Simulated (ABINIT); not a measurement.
A calculation with ABINIT 10.8.3 (patched build) of HfTaNO3 (native input, structure typed inline):

File run.abi:

```
# Pseudopotentials
pp_dirpath "./"
pseudos "Ta.GGA_PBE-JTH.xml, Hf.GGA_PBE-JTH.xml, O.GGA_PBE-JTH.xml, N.GGA_PBE-JTH.xml"

# Structure
acell 6.6583649624 6.78334011 10.004684425
rprim
     1.0000000000     0.0000000000     0.0000000000
     0.0000000000     1.0000000000     0.0000000000
     0.0000000000     0.0000000000     1.0000000000
ntypat 4
znucl 73 72 8 7
natom 6
typat 1 2 3 3 3 4
xred
     0.5000000000     0.5000000000     0.7606720000
     0.0000000000     0.0000000000     0.2380670000
     0.0000000000     0.5000000000     0.0592110000
     0.5000000000     0.0000000000     0.4383620000
     0.0000000000     0.5000000000     0.5746100000
     0.5000000000     0.0000000000     0.9290780000
chkprim 0
chksymtnons 0
tolsym 1.0e-6

# Plane-wave basis
ecut 26.0
pawecutdg 48.0
pawxcdev 0

# k points
kptopt 1
ngkpt 8 8 5
nshiftk 1
shiftk 0.0 0.0 0.0

# Exchange and correlation
ixc 11

# Bands and occupations
nband 29
occopt 3
tsmear 0.05 eV

# SCF cycle
nstep 100
tolvrs 1.0e-9

# Output
iomode 3
prtwf 0
prtden 0
prteig 0
prtebands 0
enunit 2
```

Potentials or basis: JTH PAW PBE v2.0.

Run with:

```console
$ mpirun --bind-to none -np 4 abinit run.abi > log 2>&1
```

The cell comes from a database or a generator and needn't be the stable form of this composition.

**Question.** Write the same calculation in another form: ASE script, structure typed inline.

**Answer.** As run:

run.py

```python
import json, os
import numpy as np
from ase.units import GPa
from ase.calculators.abinit import Abinit, AbinitProfile
from ase import Atoms

atoms = Atoms(['Ta', 'Hf', 'O', 'O', 'O', 'N'],
              cell=[[3.523455, 0.0, 0.0], [0.0, 3.589589, 0.0], [0.0, 0.0, 5.294251]],
              scaled_positions=[[0.5, 0.5, 0.760672], [0.0, 0.0, 0.238067], [0.0, 0.5, 0.059211], [0.5, 0.0, 0.438362], [0.0, 0.5, 0.57461], [0.5, 0.0, 0.929078]],
              pbc=True)

profile = AbinitProfile(command='mpirun --bind-to none -np 4 abinit', pp_paths=[os.path.abspath('pseudos')])
params = dict(
    pps='pawxml', xc='PBE',
    chksymtnons=0,
    tolsym=1e-06,
    ecut=707.496,
    pawecutdg=1306.1465,
    pawxcdev=0,
    kptopt=1,
    ngkpt=[8, 8, 5],
    nshiftk=1,
    shiftk=[0.0, 0.0, 0.0],
    ixc=11,
    nband=29,
    occopt=3,
    tsmear=0.05,
    nstep=100,
    tolvrs=1e-09,
    prtwf=0,
    prtden=0,
)

atoms.calc = Abinit(profile=profile, directory='run', **params)
energy = atoms.get_potential_energy()
forces = atoms.get_forces()
stress = atoms.get_stress()
print(f'energy {energy:.6f} eV')
print('forces (eV/A)')
print(np.round(forces, 5))
print('stress (GPa, Voigt, tension positive)', np.round(stress / GPa, 4))
json.dump(dict(energy=energy, forces=forces.tolist(), stress=stress.tolist(), cell=atoms.cell.tolist(), frac=atoms.get_scaled_positions(wrap=False).tolist()), open('results.json', 'w'))
```

Potentials or basis: JTH PAW PBE v2.0.

Run with:

```sh
$ python run.py
```

Both were run:

|  | native input, structure typed inline | ASE script, structure typed inline |
| --- | --- | --- |
| Pressure | -1.1 GPa | -1.1 GPa |
| Largest force | 0.069 eV/Å | 0.069 eV/Å |
| Band gap on the k mesh | 1.90 eV, indirect (least direct gap 2.02 eV) | 1.90 eV, indirect (least direct gap 2.02 eV) |

Keys that steer only the numerical path or the files written may differ.

Caveat: spin-orbit coupling is left out, which moves the levels of the heavy elements; an odd mesh through Γ misses points on the zone boundary, where band edges often lie; the atomic spheres overlap.

Two timed runs behind this (PBE single point; inputs of 6 atoms) took 1.8 min of wall time each, on 4 MPI ranks of Arm Neoverse V1. The hosts were shared with other jobs.
